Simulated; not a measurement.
# MoRu: the effect of target pressure

Crystal: MoRu.

```xyz
2
Lattice="2.7774 0.0000 0.0000 -1.3887 2.4053 0.0000 0.0000 0.0000 4.4637" Properties=species:S:1:pos:R:3 pbc="T T T"
Ru    0.0000    1.6035    2.2319
Mo    1.3887    0.8018    0.0000
```

The cell comes from a database or a generator and needn't be the stable form of this composition.

Alike in all runs:

| Quantity | Value |
| --- | --- |
| Program | unnamed code |
| Task | relaxation of cell and atoms |
| Functional | PBEsol |
| Potentials or basis | all-electron LAPW, scalar-relativistic |
| Basis error allowed | 0.001 eV/atom |
| k mesh | 11 × 11 × 6 |
| Occupations | fermi-dirac, width 0.05 eV |
| Spin | no spin polarisation |

Each run relaxes the cell or the atoms first.

```csv
target pressure,relaxed volume (Å³/atom)
0 GPa,14.31
5 GPa,14.09
10 GPa,?
20 GPa,13.50
30 GPa,13.18
```

**Question.** What does the run with target pressure 10 GPa give?

**Answer.** Relaxed volume 13.88 Å³/atom.

Worked out: In Murnaghan's law V^(-B') rises as a straight line in P. The other rows fit best with B' = 4.2, V0 = 14.31 Å³/atom and B0 = 304 GPa, which gives 13.88 Å³/atom at 10 GPa, against the run's 13.88.

Cost: 5 timed runs behind this (PBEsol cell relaxation; inputs of 2 atoms) took 3.6 to 4.4 min of wall time each (median 4.2 min), on one thread of Intel Xeon at 2.5 GHz (Skylake/Cascade Lake). Launch command: `dft run input.yaml --threads 1 --pin off --max-ram 3072MiB --backend cpu --events-out ev --progress --plain --runs-dir out`. The hosts were shared, and the program was a development build.
